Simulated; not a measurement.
# MgO (P6_3/mmc): scan of the energy under strain from a Python script

What does a strain cost in MgO (P6_3/mmc)? A script is to give a scan of the energy under strain; the system is MgO (P6_3/mmc).

All numbers are computed with the Python package of the program. Level of theory: DFT PBEsol, plane waves, PAW.

## Step 1: The system

The structure is hexagonal, space group P6_3/mmc (No. 194). Conventional cell: a = 3.486 Å, b = 3.486 Å, c = 4.178 Å, α = 90.00°, β = 90.00°, γ = 120.00°. Mg (site symmetry -6m2) is surrounded by 5 O at 2.01 to 2.09 Å. Around O (site symmetry -6m2) lie 5 Mg at 2.01 to 2.09 Å.

No structure file is read: the coordinates are typed or built in the script.

## Step 2: Script

The input, strain.py:

```python
# -*- coding: utf-8 -*-
"""Energy of MgO under shear strain, ions carried with the cell."""

import warnings

import dft
import matplotlib.pyplot as plt
import numpy as np

VECTORS = np.array([
    [3.486378, 0.0, 0.0],
    [-1.743189, 3.019292, 0.0],
    [0.0, 0.0, 4.178041],
])
SITES = [
    ("Mg", (2 / 3, 1 / 3, 0.75)),
    ("Mg", (1 / 3, 2 / 3, 0.25)),
    ("O", (2 / 3, 1 / 3, 0.25)),
    ("O", (1 / 3, 2 / 3, 0.75)),
]


def build(cell):
    crystal = dft.Crystal(lattice=dft.Lattice.of(cell))
    for symbol, position in SITES:
        crystal = crystal.atom(symbol, position)
    return crystal

warnings.simplefilter("ignore", dft.DeckWarning)

# clamped ions: the fractional positions stay as typed
values = np.linspace(-0.05, 0.05, 5)
energies = []
for d in values:
    strain = np.array([[0, d / 2, 0], [d / 2, 0, 0], [0, 0, 0]])
    cell = VECTORS @ (np.eye(3) + strain)
    job = (
        build(cell).calculation()
        .functional(dft.Functional.PBESOL)
        .occupations("fermi_dirac", width=0.05)
        .basis(520)
        .kpoints(6, 6, 6)
        .stress()
    )
    rep = job.run().report
    energies.append(rep["free_energy_ev"] / len(SITES))
    s = rep["stress_gpa"]
    print(f"d = {d:+.4f}  stress xx yy zz xy (GPa, compression positive): {s[0][0]:8.3f} {s[1][1]:8.3f} {s[2][2]:8.3f} {s[0][1]:8.3f}")
energies = np.array(energies)

for value, e in zip(values, energies):
    print(f"strain {value:7.3f}   E - Emin = {1000 * (e - energies.min()):9.3f} meV/atom")
plt.figure(figsize=(4.5, 3))
plt.plot(values, 1000 * (energies - energies.min()), "o-")
plt.xlabel("strain")
plt.ylabel("meV/atom")
plt.tight_layout()
plt.savefig("strain.png", dpi=100)
curvature = 2 * np.polyfit(values, energies, 3)[1]
volume = abs(np.linalg.det(VECTORS)) / len(SITES)
print(f"d2E/dd2 over the volume: {curvature / volume * 160.21766:.1f} GPa")
```

## Step 3: The input behind the calls

The engine receives this input (first run):

```yaml
crystal:
  lattice:
    - [3.486378, -0.08715945000000001, 0.0]
    - [-1.8186713, 3.062871725, 0.0]
    - [0.0, 0.0, 4.178041]
  atoms:
    - { symbol: Mg, position: [0.6666666666666666, 0.3333333333333333, 0.75] }
    - { symbol: Mg, position: [0.3333333333333333, 0.6666666666666666, 0.25] }
    - { symbol: O, position: [0.6666666666666666, 0.3333333333333333, 0.25] }
    - { symbol: O, position: [0.3333333333333333, 0.6666666666666666, 0.75] }
basis:
  ecutwfc: 520.0
kpoints:
  mp_grid:
    grid: [6, 6, 6]
hamiltonian:
  xc: pbesol
scf:
  occupations:
    method: fermi_dirac
    width: 0.05
output:
  stress: true
```

## Step 4: Launch

On the command line:

```console
$ python strain.py
```

Log:

```text
d = -0.0500  stress xx yy zz xy (GPa, compression positive):    1.591    1.253    1.357    4.340
d = -0.0250  stress xx yy zz xy (GPa, compression positive):    1.143    1.058    1.377    2.164
d = +0.0000  stress xx yy zz xy (GPa, compression positive):    0.994    0.994    1.383   -0.000
d = +0.0250  stress xx yy zz xy (GPa, compression positive):    1.143    1.058    1.377   -2.164
d = +0.0500  stress xx yy zz xy (GPa, compression positive):    1.591    1.253    1.357   -4.340
strain  -0.050   E - Emin =     7.483 meV/atom
strain  -0.025   E - Emin =     1.866 meV/atom
strain   0.000   E - Emin =     0.000 meV/atom
strain   0.025   E - Emin =     1.866 meV/atom
strain   0.050   E - Emin =     7.483 meV/atom
d2E/dd2 over the volume: 87.3 GPa
```

Wall time 18 s (1 thread of Arm Neoverse V1, shared host); peak memory 0.45 GiB.

## Step 5: What changed from run to run

The engine's inputs for some of the other runs:

Run 3, against run 1:

```diff
@@ -3,2 +3,2 @@
-    - [3.486378, -0.08715945000000001, 0.0]
-    - [-1.8186713, 3.062871725, 0.0]
+    - [3.486378, 0.0, 0.0]
+    - [-1.743189, 3.019292, 0.0]
```

Run 4, against run 1:

```diff
@@ -3,2 +3,2 @@
-    - [3.486378, -0.08715945000000001, 0.0]
-    - [-1.8186713, 3.062871725, 0.0]
+    - [3.486378, 0.043579725000000014, 0.0]
+    - [-1.70544785, 2.9975021375, 0.0]
```

Run 5, against run 1:

```diff
@@ -3,2 +3,2 @@
-    - [3.486378, -0.08715945000000001, 0.0]
-    - [-1.8186713, 3.062871725, 0.0]
+    - [3.486378, 0.08715945000000001, 0.0]
+    - [-1.6677067, 2.9757122750000002, 0.0]
```

## Step 6: The engine's runs

The 5 runs, in the order started:

```csv
run,strain,energy from run 3 (meV/atom),pressure (GPa),SCF cycles,CPU time (s)
1,-0.050,7.48,1.40,6,3.8
2,-0.025,1.87,1.19,6,3.7
3,0.000,0.00,1.12,6,1.4
4,0.025,1.87,1.19,6,3.6
5,0.050,7.48,1.40,6,3.7
```

## Step 7: Summary of results

| quantity | value |
| --- | --- |
| curvature under the strain | 87.3 GPa |
| runs compared | 5 |
| range of energy | 7.48 meV/atom |
| lowest point, strain | 0.000 |

In words: Against the unstrained cell the energy per atom changes by +7.48 meV at one end of the scan and +7.48 meV at the other, and its second derivative over the volume is 87.3 GPa. What to keep in mind:
- The curvature belongs to this strain pattern and to the cell's stress; it equals a single elastic constant only for simple patterns.
- This cell is a computed structure, which may not be the phase found in nature.
- The ions keep their fractional positions (clamped ions).
